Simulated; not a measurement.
# NaCl: stress in a strained cell

Aim: deform NaCl (equal xy, yz and zx engineering shear strains of -2 %) and compute stress, forces and field gradients with LAPW, PAW and all-electron datasets made for the crystal.

Method: DFT PBEsol, scalar-relativistic.

### Step 1. The starting structure

Symmetry: Pm-3m, No. 221, cubic system. Conventional cell: a = 2.860 Å, b = 2.860 Å, c = 2.860 Å, α = 90.00°, β = 90.00°, γ = 90.00°. Around Na (site symmetry m-3m) lie 8 Cl at 2.48 Å. Around Cl (site symmetry m-3m) lie 8 Na at 2.48 Å.

Structure file:

```
CELL_PARAMETERS angstrom
2.86000 0.00000 0.00000
0.00000 2.86000 0.00000
0.00000 0.00000 2.86000
ATOMIC_POSITIONS crystal
Na 0.00000 0.00000 0.00000
Cl 0.50000 0.50000 0.50000
```

Atoms are numbered in the order of the input: Na1, Cl2.

### Step 2. After the deformation

Space group Pm-3m before, R-3m after.

### Step 3. Full-potential LAPW

Input file input.yaml:

```yaml
crystal:
  lattice:
    - [2.86, -0.0286, -0.0286]
    - [-0.0286, 2.86, -0.0286]
    - [-0.0286, -0.0286, 2.86]
  atoms:
    - { symbol: Na, position: [0.0, 0.0, 0.0] }
    - { symbol: Cl, position: [0.5, 0.5, 0.5] }
kpoints:
  mp_grid: { grid: [8, 8, 8] }
  band_path:
    path:
      - [0.0, 0.0, 0.0]
      - [0.5, 0.0, 0.0]
      - [0.5, -0.5, 0.5]
      - [0.4804921086, -0.5195078914, 0.4804921086]
      - [0.4804921086, 0.4804921086, 0.4804921086]
      - [0.0, 0.0, 0.0]
      - [0.5, -0.5, 0.0]
    npoints: 5
scf:
  occupations: { method: fermi_dirac, width: 0.02 }
hamiltonian:
  xc: pbesol
  pseudopotentials: { kind: all_electron, lapw: { basis_error: 0.00025 } }
output:
  forces: true
  stress: true
  eigenvalues: true
```

Command:

```
$ dft run input.yaml --threads 1 --pin off --max-ram 3072MiB --backend cpu --events-out ev --progress --plain --runs-dir out
```

Standard output, cut to the lines that bear on the results:

```text
LAPW: plane waves up to 8.364 Å⁻¹, error target 2.5e-4 eV per atom; small_component_spin mean_spin; Na in spheres of 1.240 Å, 9 of its electrons in bands, Dirac shells []; Cl in spheres of 1.187 Å, 15 of its electrons in bands, Dirac shells []
[...]
Pseudopotentials: kind: all_electron
Pseudopotential: Na, LAPW, valence charge 9, Koelling and Harmon's equation, gaussian nucleus
Pseudopotential: Cl, LAPW, valence charge 15, Koelling and Harmon's equation, gaussian nucleus
Functional definition: PBEsol
[...]
Crystal: 2 atoms, lattice volume = 23.387 Å³
Basis set: ecut = 266.56275039944876 eV, 251 PW (Γ), exchange–correlation at level 2
Bands: 16, of which v1, the nominal top of the filled ones, is band 12 counted from 1 (11 counted from 0)
Symmetry: 12 space group operations
Space group: R-3m (ITA 166), of the structure as read, at distance tolerance 2.9e-5 Å
k-points: 65 of 512
[...]
SCF iter   1: F=—  HF=-16950.570979 eV  |F-HF|=—  |Δ(HF+E_count)|=         —  Δρ=3.56e-2  dr2=4.41e-1  ethr=1.84e-3  ⟨swp⟩=2.0  Hψ=7043  notcnv=0
[...]
the basis was enlarged: its passes take 708.0 KiB over the memory plan, 1 of 1 planned eigensolver slots
[...]
SCF iter   6: F=-16950.294640 eV  HF=-16950.294640 eV  |F-HF|=3.39e-8  |Δ(HF+E_count)|=   1.54e-6  Δρ=1.28e-5  dr2=1.74e-8  ethr=3.59e-9  ⟨swp⟩=3.0  Hψ=3023  notcnv=0
[...]
NSCF: frozen V_eff on 31 k-points
SCF converged after 6 iterations
Free energy (F): -16950.294640 eV
[...]
E sigma→0 (E₀):  -16950.294640 eV
Fermi energy:    12.717197 eV
[...]
--- Forces (eV/Å), atoms counted from 1 ---
  atom   1  Na     0.00000000     0.00000000     0.00000000
  atom   2  Cl    -0.00000000    -0.00000000    -0.00000000
[...]
--- Stress (GPa, compression-positive) ---
       59.656156       1.608561       1.608561
        1.608561      59.656156       1.608561
        1.608561       1.608561      59.656156
  P = ⅓ Tr σ = 59.6562 GPa (596.562 kbar)
--- Band table (eV; the first three rows and the last of 65) ---
  k-point 0: bands = ["-233.9724", "-173.1520", "-173.1520", "-173.1515", "-39.9782", "-12.0170", "-11.9985", "-11.9985", "-6.3358", "9.2892", "9.4021", "9.4021", "17.0267", "17.0267", "17.8386", "27.4353"]
[...]
```

Run time: 4.5 s. Hardware: 1 thread of Intel Xeon 6975P-C (Granite Rapids), shared host; peak memory 0.32 GiB.

Read from it: pressure 59.66 GPa; gap 4.16 eV, direct at F.

### Step 4. Frozen-core PAW

Input file input.yaml:

```yaml
crystal:
  lattice:
    - [2.86, -0.0286, -0.0286]
    - [-0.0286, 2.86, -0.0286]
    - [-0.0286, -0.0286, 2.86]
  atoms:
    - { symbol: Na, position: [0.0, 0.0, 0.0] }
    - { symbol: Cl, position: [0.5, 0.5, 0.5] }
kpoints:
  mp_grid: { grid: [8, 8, 8] }
scf:
  occupations: { method: fermi_dirac, width: 0.02 }
hamiltonian:
  xc: pbesol
  pseudopotentials: { kind: paw }
output:
  forces: true
  stress: true
  eigenvalues: true
  efg: { contact_densities: true }
```

Command:

```
$ dft run input.yaml --threads 1 --pin off --max-ram 3072MiB --backend cpu --events-out ev --progress --plain --runs-dir out
```

Standard output, cut to the lines that bear on the results:

```text
[...]
Pseudopotentials: kind: paw
Pseudopotential: Na, paw, valence charge 9, recommended cutoff 420 eV (normal)
Pseudopotential: Cl, paw, valence charge 7, recommended cutoff 420 eV (normal)
Functional definition: PBEsol
[...]
Crystal: 2 atoms, lattice volume = 23.387 Å³
Basis set: ecut = 420 eV, 455 PW (Γ), exchange–correlation on 40×40×40 points (8 copies of the dense FFT grid, shifted against one another)
Bands: 12, of which v1, the nominal top of the filled ones, is band 8 counted from 1 (7 counted from 0)
Symmetry: 12 space group operations
Space group: R-3m (ITA 166), of the structure as read, at distance tolerance 2.9e-5 Å
k-points: 65 of 512
[...]
SCF iter   1: F=—  HF=-2538.085480 eV  |F-HF|=—  |Δ(HF+E_count)|=         —  Δρ=5.87e-3  dr2=6.15e-3  ethr=1.77e-3  ⟨swp⟩=6.8  Hψ=4981  notcnv=0
[...]
Fermi energy:    12.345655 eV
[...]
--- Forces (eV/Å), atoms counted from 1 ---
  atom   1  Na     0.00000000     0.00000000     0.00000000
  atom   2  Cl     0.00000000    -0.00000000     0.00000000
[...]
--- Stress (GPa, compression-positive) ---
       59.636087       1.606648       1.606648
        1.606648      59.636087       1.606648
        1.606648       1.606648      59.636087
  P = ⅓ Tr σ = 59.6361 GPa (596.361 kbar)
--- PAW observables at the nuclei: V_zz in 10²¹ V/m², potentials from the cell's mean, atoms counted from 1 ---
  atom   1  Na V_zz =    -0.390728   η = 0.0000   by run symmetry: allowed
            electrostatic potential = -982.848688 V   contact ρ = 5877.465043 e/Å³
  atom   2  Cl V_zz =    -0.192085   η = 0.0000   by run symmetry: allowed
            electrostatic potential = -1780.689448 V   contact ρ = 24015.260497 e/Å³
--- Band table (eV; the first three rows and the last of 65) ---
  k-point 0: bands = ["-40.3099", "-12.3444", "-12.3260", "-12.3260", "-6.7052", "8.9190", "9.0317", "9.0317", "16.6533", "16.6533", "17.4696", "27.0610"]
[...]
```

Wall time 1.2 s (1 thread of Intel Xeon 6975P-C (Granite Rapids), shared host); peak memory 0.34 GiB.

Result: pressure 59.64 GPa; gap on the k mesh 4.16 eV; Vzz Na1 -0.39 (η = 0.00), Cl2 -0.19 (η = 0.00) (10²¹ V/m²).

### Step 5. All-electron PAW on datasets made for the crystal

input.yaml, as its differences from that of step 4:

```diff
@@ -14,3 +14,3 @@
   xc: pbesol
-  pseudopotentials: { kind: paw }
+  pseudopotentials: { kind: all_electron, datasets: crystal }
 output:
```

Command:

```
$ dft run input.yaml --threads 1 --pin off --max-ram 3072MiB --backend cpu --events-out ev --progress --plain --runs-dir out
```

Standard output:

```text
hamiltonian.pseudopotentials.datasets: crystal makes datasets for this crystal and solves the spheres of its atoms anew in each pass: cutoff 300.0 eV, the density's 1200.0 eV; for an error of 0.50 meV an atom under PBE, 1.0 meV for the cell; an energy difference from a run of another recipe may be off by several times the error for the cell, under r2SCAN by more, where some 0.1 meV an atom stays at smaller errors; Na in spheres of 1.222 Å, 9 of its electrons in bands; Cl in spheres of 1.196 Å, 7 of its electrons in bands
Engine: dft
Pseudopotentials: kind: all_electron
Pseudopotential: Na, paw, valence charge 9, recommended cutoff 300 eV (normal), Koelling and Harmon's equation, gaussian nucleus
Pseudopotential: Cl, paw, valence charge 7, recommended cutoff 300 eV (normal), Koelling and Harmon's equation, gaussian nucleus
Functional definition: PBEsol
  exchange = pbesol_x
  correlation = pbesol_c
Crystal: 2 atoms, lattice volume = 23.387 Å³
Basis set: ecut = 300 eV, 257 PW (Γ), exchange–correlation on 36×36×36 points (8 copies of the dense FFT grid, shifted against one another)
Bands: 12, of which v1, the nominal top of the filled ones, is band 8 counted from 1 (7 counted from 0)
Symmetry: 12 space group operations
Space group: R-3m (ITA 166), of the structure as read, at distance tolerance 2.9e-5 Å
k-points: 65 of 512
Non-local potential: Na, projectors of the file, l = 0: 2, l = 1: 3
Non-local potential: Cl, projectors of the file, l = 0: 1, l = 1: 1, l = 2: 2
PAW form: soft (Blöchl's): semilocal exchange-correlation on the pseudo side does not see the compensation charge
PAW one-centre angular grid: Na, 110 points (default); XC on its mesh's 1979 points in the sphere
PAW one-centre angular grid: Cl, 110 points (default); XC on its mesh's 1935 points in the sphere
Initial density: superposition of atomic densities (neutral atoms: chi_scale 0, normalization atom)
Initial wavefunctions: pseudopotential atomic-orbital guess
Functional: x = pbesol(κ = 0.804, μ = 0.12345679012345678), c = pbesol(β = 0.046)
iter 1 solved again at ethr=4.40e-3 eV; its pass at ethr=1.00e-1 eV (dr2=7.04e-1 eV) is discarded
SCF iter   1: F=—  HF=-16950.588397 eV  |F-HF|=—  |Δ(HF+E_count)|=         —  Δρ=4.13e-2  dr2=6.66e-1  ethr=4.40e-3  ⟨swp⟩=2.8  Hψ=4313  notcnv=0
preconditioner: auto → none  [insulator: Δε(μ)=5.037 eV  Ē_g=22.893 eV  σ=0.020 eV  W_gap=1.00  n_scr=6 (ndim 8)  ℏωp=28.7 eV  f_vac=0.000  D(μ)=0.00/eV (n_scr^D=0)  ε∞_Penn≈2.6]
iter 2 solved again at ethr=1.88e-4 eV; its pass at ethr=4.16e-3 eV (dr2=3.01e-2 eV) is discarded
SCF iter   2: F=—  HF=-16950.298176 eV  |F-HF|=—  |Δ(HF+E_count)|=   2.90e-1  Δρ=1.19e-2  dr2=2.98e-2  ethr=1.88e-4  ⟨swp⟩=2.4  Hψ=3891  notcnv=0  defer=12
SCF iter   3: F=—  HF=-16950.293852 eV  |F-HF|=—  |Δ(HF+E_count)|=   4.32e-3  Δρ=3.84e-3  dr2=2.84e-3  ethr=1.86e-4  ⟨swp⟩=2.3  Hψ=1577  notcnv=0  defer=12
SCF iter   4: F=—  HF=-16950.294287 eV  |F-HF|=—  |Δ(HF+E_count)|=   4.35e-4  Δρ=6.28e-4  dr2=3.95e-5  ethr=1.77e-5  ⟨swp⟩=3.4  Hψ=1764  notcnv=0  defer=12
SCF iter   5: F=—  HF=-16950.294670 eV  |F-HF|=—  |Δ(HF+E_count)|=   3.84e-4  Δρ=2.20e-4  dr2=3.48e-6  ethr=2.47e-7  ⟨swp⟩=3.3  Hψ=2175  notcnv=0  defer=7
SCF iter   6: F=—  HF=-16950.294687 eV  |F-HF|=—  |Δ(HF+E_count)|=   1.62e-5  Δρ=1.04e-4  dr2=9.35e-7  ethr=2.18e-8  ⟨swp⟩=3.1  Hψ=1580  notcnv=0  defer=4
SCF iter   7: F=—  HF=-16950.294656 eV  |F-HF|=—  |Δ(HF+E_count)|=   3.09e-5  Δρ=1.78e-5  dr2=5.93e-8  ethr=5.85e-9  ⟨swp⟩=3.1  Hψ=1833  notcnv=0  defer=2
SCF iter   8: F=—  HF=-16950.294660 eV  |F-HF|=—  |Δ(HF+E_count)|=   3.88e-6  Δρ=9.96e-6  dr2=4.03e-9  ethr=3.71e-10  ⟨swp⟩=3.0  Hψ=1810  notcnv=0  defer=2
SCF iter   9: F=-16950.294660 eV  HF=-16950.294660 eV  |F-HF|=2.84e-8  |Δ(HF+E_count)|=   2.30e-8  Δρ=9.14e-6  dr2=1.68e-8  ethr=2.52e-11  ⟨swp⟩=4.0  Hψ=1998  notcnv=0  defer=1
SCF 1 converged in 9 iterations: F = -16950.294658 eV  dr2 = 1.68e-8
SCF converged after 9 iterations
Free energy (F): -16950.294658 eV
Harris-Foulkes:  -16950.294658 eV  (|F-HF|=2.84e-8)
Internal energy: -16950.294658 eV  (E = F + TS)
E sigma→0 (E₀):  -16950.294658 eV
Past the cutoff: the bands carry plane waves up to 1.75 times it, of which those up to 1.5 times it add -0.000097 eV an atom, each by itself; the spheres take 0.000047 eV an atom off the energy for waves past 1.75 times it
By the cutoff:   a pressure is off by up to 0.005 GPa (1.2 times the spheres' own share and the shells' term, over an atom's volume, and 0.004 GPa: a bound that held against runs at twice the plane waves)
Past the cutoffs: a stress includes 0.0022 GPa for waves and charges beyond them, in addition to the slope of what the spheres take
In the spheres:  the bands' charges fall short by 3.5e-6 e at most (sound up to 1e-3)
Fermi energy:    12.717206 eV
--- Per-component energies (eV) ---
  The terms above E_closure are by the made datasets' own strengths, without shells solved beside the bands.
--- Forces (eV/Å), atoms counted from 1 ---
  atom   1  Na    -0.00000000    -0.00000000    -0.00000000
  atom   2  Cl     0.00000000    -0.00000000     0.00000000
  max |Σ_I F_I| component: 2.12e-30 eV/Å
--- Stress (GPa, compression-positive) ---
       59.657349       1.608990       1.608990
        1.608990      59.657349       1.608990
        1.608990       1.608990      59.657349
  P = ⅓ Tr σ = 59.6573 GPa (596.573 kbar)
--- PAW observables at the nuclei: V_zz in 10²¹ V/m², potentials from the cell's mean, atoms counted from 1 ---
  atom   1  Na V_zz =    -0.410089   η = 0.0000   by run symmetry: allowed
            electrostatic potential = -981.767694 V   contact ρ = 5880.250522 e/Å³
  atom   2  Cl V_zz =    -0.179219   η = 0.0000   by run symmetry: allowed
            electrostatic potential = -1779.003300 V   contact ρ = 24039.920335 e/Å³
--- Band table (eV; the first three rows and the last of 65) ---
  k-point 0: bands = ["-39.9775", "-12.0164", "-11.9978", "-11.9978", "-6.3359", "9.2891", "9.4020", "9.4020", "17.0268", "17.0268"]
  k-point 1: bands = ["-39.9738", "-12.0766", "-12.0033", "-11.9926", "-6.1291", "8.1726", "9.3886", "9.4697", "17.2701", "17.6793"]
  k-point 2: bands = ["-39.9647", "-12.2389", "-11.9905", "-11.9799", "-5.5917", "6.0611", "9.5396", "9.6411", "17.9687", "18.4057"]
  k-point 64: bands = ["-39.9065", "-12.1920", "-12.1920", "-12.1902", "-2.7001", "5.7535", "5.7535", "5.9105", "16.5502", "16.5502"]
```

It took 3.9 s on 1 thread of Intel Xeon 6975P-C (Granite Rapids), shared host; peak memory 0.44 GiB.

This run gives: pressure 59.66 GPa; gap on the k mesh 4.16 eV; Vzz Na1 -0.41 (η = 0.00), Cl2 -0.18 (η = 0.00) (10²¹ V/m²).

### Step 6. Stress and forces compared

Stress (GPa, compression positive):

```
          method     xx     yy     zz    yz    xz    xy
            LAPW  59.66  59.66  59.66  1.61  1.61  1.61
             PAW  59.64  59.64  59.64  1.61  1.61  1.61
crystal datasets  59.66  59.66  59.66  1.61  1.61  1.61
```

| method | pressure (GPa) | gap on the k mesh (eV) | Vzz Na1 (10²¹ V/m²) | Vzz Cl2 (10²¹ V/m²) | SCF cycles, all passes |
| --- | --- | --- | --- | --- | --- |
| LAPW | 59.66 | 4.16 | – | – | 6 |
| PAW | 59.64 | 4.16 | -0.39 | -0.19 | 6 |
| crystal datasets | 59.66 | 4.16 | -0.41 | -0.18 | 9 |

### Step 7. Results

| quantity | value |
| --- | --- |
| pressure | LAPW 59.66, PAW 59.64, crystal datasets 59.66 GPa |
| largest shear or deviatoric stress (LAPW) | 1.61 GPa |

In words: The largest part of the stress beyond the pressure is 1.61 GPa in size; the atoms are carried along and not relaxed. No run of the undeformed cell stands beside it, so the pressure holds what the given cell had before the change. PAW: stress within 0.02 GPa of LAPW. Crystal datasets: stress within 0.01 GPa of LAPW.
